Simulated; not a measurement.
**C2H2BF2N: reading failed and doubtful runs**

3 inputs were typed for C2H2BF2N. Each is run as it stands; the log then has to tell whether the result can be used.

Program: an electronic-structure code, Gaussian basis. Level of theory: the settings change from run to run. These are calculated values, not measurements.

**1. The geometry**

An earlier PBE0-D4 in a triple-zeta def2 set relaxation fixed the geometry.

8 atoms, charge 0, spin multiplicity 1.

Atoms are counted from 1 here; the program's logs count them from 0.

Bond lengths: F1–B2 1.315 Å, B2–C3 1.550 Å, B2–H7 1.196 Å, C3–F4 1.366 Å, C3–C5 1.443 Å, C3–N6 1.515 Å, C5–N6 1.246 Å, C5–H8 1.082 Å. Angles: F1–B2–C3 119.8°, F1–B2–H7 119.4°, C3–B2–H7 120.8°, B2–C3–F4 116.7°, B2–C3–C5 124.6°, B2–C3–N6 118.9°, F4–C3–C5 115.6°, F4–C3–N6 113.4°, C5–C3–N6 49.8°, C3–C5–N6 68.1°, C3–C5–H8 150.9°, N6–C5–H8 140.6°, C3–N6–C5 62.1°.

Geometry (Å):

```
atom    x (Å)    y (Å)    z (Å)
  F1   1.4284  -1.8128  -0.6781
  B2   1.0295  -0.7968   0.0560
  C3  -0.1755   0.0614  -0.4052
  F4  -0.7149  -0.2405  -1.6231
  C5  -1.0207   0.8300   0.4770
  N6  -0.1775   1.5452  -0.0982
  H7   1.5982  -0.5531   1.0795
  H8  -1.8753   0.9094   1.1361
```

**2. Try 1**

The input, in.yaml:

```yaml
crystal:
  periodic: [false, false, false]
  atoms:
    - {symbol: F, position_ang: [1.428399, -1.812820, -0.678061]}
    - {symbol: B, position_ang: [1.029460, -0.796839, 0.055983]}
    - {symbol: C, position_ang: [-0.175543, 0.061438, -0.405154]}
    - {symbol: F, position_ang: [-0.714862, -0.240508, -1.623095]}
    - {symbol: C, position_ang: [-1.020717, 0.830001, 0.476971]}
    - {symbol: N, position_ang: [-0.177493, 1.545206, -0.098229]}
    - {symbol: H, position_ang: [1.598196, -0.553054, 1.079506]}
    - {symbol: H, position_ang: [-1.875339, 0.909377, 1.136080]}
basis:
  gaussian: {orbitals: "6-31++G**", fitting: {mean_field: cc-pVTZ-jkfit}}
hamiltonian: {xc: {name: TPSS}, dispersion: d3bj}
output: {forces: true}
```

Run with:

```bash
$ dft run in.yaml --threads 2 --pin off --events-out ev --progress --plain --max-ram 4352MiB
```

Standard output:

```text
Error: YAML parse error: error: line 14 column 19: hamiltonian.xc: no functional is named "TPSS"; the names, which are not case-sensitive, are SVWN5, SPW92, PBE, PBE0, PBEsol, revPBE, revPBE0, RPBE, rPW86-PBE, HSE06, wPBEh, LC-wPBE, HISS, HF, BLYP, B3LYP, B3LYP5, BHLYP, CAM-B3LYP, r2SCAN, r2SCANh, r2SCAN0, r2SCAN50, B97, wB97, wB97X, wB97X-V, B97M-V, wB97M-V, B2PLYP, B2GP-PLYP, PBE0-DH, PBE-QIDH
  --> <input>:14:19
   |
12 | basis:
13 |   gaussian: {orbitals: "6-31++G**", fitting: {mean_field: cc-pVTZ-jkfit}}
14 | hamiltonian: {xc: {name: TPSS}, dispersion: d3bj}
   |                   ^ hamiltonian.xc: no functional is named "TPSS"; the names, which are not case-sensitive, are SVWN5, SPW92, PBE, PBE0, PBEsol, revPBE, revPBE0, RPBE, rPW86-PBE, HSE06, wPBEh, LC-wPBE, HISS, HF, BLYP, B3LYP, B3LYP5, BHLYP, CAM-B3LYP, r2SCAN, r2SCANh, r2SCAN0, r2SCAN50, B97, wB97, wB97X, wB97X-V, B97M-V, wB97M-V, B2PLYP, B2GP-PLYP, PBE0-DH, PBE-QIDH
15 | output: {forces: true}
   |
```

Wall time 0.05 s (2 threads of Intel Xeon 6975P-C, shared host).

Diagnosis: Refused before any calculation. The method's name isn't one that the program takes here. Fix: name a functional that the program knows.

**3. Try 2**

The input, in.yaml:

```yaml
crystal:
  periodic: [false, false, false]
  atoms:
    - {symbol: F, position_ang: [0.857040, -1.087692, -0.474643]}
    - {symbol: B, position_ang: [0.617676, -0.557787, 0.039188]}
    - {symbol: C, position_ang: [-0.122880, 0.036863, -0.243093]}
    - {symbol: F, position_ang: [-0.428917, -0.144305, -0.973857]}
    - {symbol: C, position_ang: [-0.612430, 0.581000, 0.286182]}
    - {symbol: N, position_ang: [-0.106496, 1.081644, -0.058938]}
    - {symbol: H, position_ang: [0.958918, -0.331832, 0.755654]}
    - {symbol: H, position_ang: [-1.312737, 0.636564, 0.795256]}
basis:
  gaussian: {orbitals: 6-31G, fitting: {mean_field: cc-pVTZ-jkfit}}
hamiltonian: {xc: {name: B2GP-PLYP}}
```

Launched as before.

Standard output (excerpt; [...] marks lines left out):

```text
Functional definition: B2GP-PLYP
  name "B2GP-PLYP"
  cite "Karton, Tarnopolsky, Lamère, Schatz & Martin, J. Phys. Chem. A 112, 12868 (2008) doi:10.1021/jp801805p"
  cite "Becke, Phys. Rev. A 38, 3098 (1988) doi:10.1103/PhysRevA.38.3098"
  cite "Lee, Yang & Parr, Phys. Rev. B 37, 785 (1988) doi:10.1103/PhysRevB.37.785"
[...]
534 factors; integrals over basis functions are off by at most 1.4e-3 eV
[...]
mean field -9554.52799398 eV, -351.1224274872 hartree, gradient 3.3e-6 eV, S^2 0.000000; 0 other end points of the search recorded, 0 dependent functions left out
6 core orbitals not correlated: weight in the atoms' cores, before any rotation towards them, 0.998 or more for the frozen orbitals, at most 0.001 for the correlated occupied ones
reference -9554.52807129 eV, -351.1224303281 hartree; 16, 16 occupied and 36, 36 virtual orbitals, 534 factors
second order -13.30383772 eV of doubles, -0.00000000 eV of singles
Total energy: -9559.31745287 eV, -351.2984368547 hartree
```

Run time: 0.7 s. Hardware: 2 threads of Intel Xeon 6975P-C, shared host.

Diagnosis: The run converged, but a converged run isn't a right one. The geometry is squeezed well below its size. The shortest distance is 0.78 Å (F1–B2), against 1.08 Å in the relaxed molecule. Its energy is no property of the relaxed molecule. To mend it, use the relaxed coordinates.

**4. Try 3**

The input, in.yaml:

```yaml
crystal:
  periodic: [false, false, false]
  atoms:
    - {symbol: F, position_ang: [3.064174, -3.989616, -1.535278]}
    - {symbol: B, position_ang: [2.269588, -1.714308, 0.184032]}
    - {symbol: C, position_ang: [-0.298216, 0.134285, -0.894647]}
    - {symbol: F, position_ang: [-1.430496, -0.572056, -3.642618]}
    - {symbol: C, position_ang: [-2.193733, 1.735067, 1.029754]}
    - {symbol: N, position_ang: [-0.378166, 3.398915, -0.171012]}
    - {symbol: H, position_ang: [3.468360, -1.136702, 2.392344]}
    - {symbol: H, position_ang: [-4.015109, 2.084588, 2.345755]}
basis:
  gaussian: {orbitals: def2-TZVPD}
magnetization: {spin_polarized: true, initial_magnetization: 0}
hamiltonian: {xc: {name: B3LYP5}}
```

Launched as before.

Standard output:

```text
Functional definition: B3LYP5
  name "B3LYP5"
  cite "Stephens, Devlin, Chabalowski & Frisch, J. Phys. Chem. 98, 11623 (1994) doi:10.1021/j100096a001"
  cite "Becke, Phys. Rev. A 38, 3098 (1988) doi:10.1103/PhysRevA.38.3098"
  cite "Lee, Yang & Parr, Phys. Rev. B 37, 785 (1988) doi:10.1103/PhysRevB.37.785"
  cite "Vosko, Wilk & Nusair, Can. J. Phys. 58, 1200 (1980) doi:10.1139/p80-159"
  parameter a0 = 0.2
  parameter ax = 0.72
  parameter ac = 0.81
  exchange = (1 - a0 - ax)*slater_x + ax*b88_x + a0*exact_x
  correlation = (1 - ac)*vwn5_c + ac*lyp_c
1188 factors; their error is unknown
mean field evaluation 1: about -9588.0176 eV, gradient 1.0e2 eV
mean field evaluation 2: about -8481.2761 eV, gradient 2.7e2 eV
mean field evaluation 4: about -9072.9962 eV, gradient 1.9e2 eV
mean field evaluation 8: about -9663.1177 eV, gradient 1.8e1 eV
mean field evaluation 16: about -9670.9642 eV, gradient 5.7e0 eV
mean field evaluation 32: about -9671.8430 eV, gradient 1.6e-4 eV
mean field evaluation 64: about -9672.6015 eV, gradient 1.6e-6 eV
mean field evaluation 96: about -9666.0544 eV, gradient 2.3e1 eV
mean field evaluation 128: about -9672.4569 eV, gradient 3.5e0 eV
Error: SIGTERM received: run cancelled behind 142 evaluations of the mean field
```

It took 91 s on 2 threads of Intel Xeon 6975P-C, shared host.

**Diagnosis.** Time ran out. The geometry is stretched to more than twice its size. The shortest distance is 2.27 Å (C5–H8), against 1.08 Å in the relaxed molecule. Its coordinates are also moved off the relaxed structure. To mend it, use the relaxed coordinates.

**5. Summary**

```
try              level      ended                                                    cause    time
  1     TPSS/6-31++G**    refused  the method's name isn't one that the program takes here  0.05 s
  2    B2GP-PLYP/6-31G  converged             the geometry is squeezed well below its size   0.7 s
  3  B3LYP5/def2-TZVPD    timeout    the geometry is stretched to more than twice its size    91 s
```

1 refused, 1 converged, 1 timeout. A refusal costs next to no computing time. The dangerous case is the input that converges on a wrong geometry, charge, spin, basis or grid: often only a look at the input shows it.
